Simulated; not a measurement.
Mg2Ti:

```xyz
6
Lattice="4.5885 -2.7331 0.0000 4.5885 2.7331 0.0000 -2.6525 0.0000 4.9401" Properties=species:S:1:pos:R:3 pbc="T T T"
Ti    3.9254    2.3033    1.2350
Ti    2.5991   -2.3033    3.7051
Mg    1.0670    0.4825    3.7163
Mg    4.1313    0.4825    3.6939
Mg    2.3933   -0.4825    1.2462
Mg    5.4575   -0.4825    1.2238
```

The cell comes from a database or a generator and needn't be the stable form of this composition.

```yaml
Program: an electronic-structure code
Task: single point
Functional: PBE
Potentials_or_basis: built-in PAW
Cutoff: "420 eV (not typed: the program's choice for these potentials)"
k_mesh: 6 × 6 × 6
Occupations: fermi-dirac, width 0.05 eV
Spin: no spin polarisation
```

On this cell: pressure -0.9 GPa; largest force 0.115 eV/Å; band gap on the k mesh none (metal or under the smearing width).

The same run follows on a disturbed copy (atoms moved at random, drawn with an rms of 0.05 Å):

```xyz
6
Lattice="4.5885 -2.7331 0.0000 4.5885 2.7331 0.0000 -2.6525 0.0000 4.9401" Properties=species:S:1:pos:R:3 pbc="T T T"
Ti    3.9126    2.3766    1.1875
Ti    2.6168   -2.3309    3.6939
Mg    1.0483    0.4245    3.7376
Mg    4.1319    0.4137    3.6827
Mg    2.3726   -0.4673    1.2722
Mg    5.4427   -0.5201    1.2053
```

**Question.** What does the disturbed cell give?

**Answer.** The energy (extrapolated to zero smearing) moves by +4.6 meV/atom; pressure -0.8 GPa; largest force 0.299 eV/Å; band gap on the k mesh none (metal or under the smearing width).

Forces in eV/Å, atoms in the order of the input:
```
Ti   0.020 -0.265  0.136
Ti  -0.109 -0.117 -0.018
Mg   0.045  0.160  0.011
Mg  -0.001  0.274 -0.095
Mg  -0.052 -0.124 -0.042
Mg   0.097  0.071  0.007
```

Stress tensor (GPa, compression positive):
```
 0.06 -0.03  0.09
-0.03 -1.78  0.03
 0.09  0.03 -0.55
```

Cost: of two timed runs behind this (PBE single point; inputs of 6 atoms), the shorter took 9.2 s of wall time and the longer 17 s, on 2 threads of Arm Neoverse V2. Launch command: `dft run input.yaml --threads 2 --pin off --max-ram 5120MiB --backend cpu --events-out ev --progress --plain --runs-dir out`. The hosts were shared, and the program was a development build.
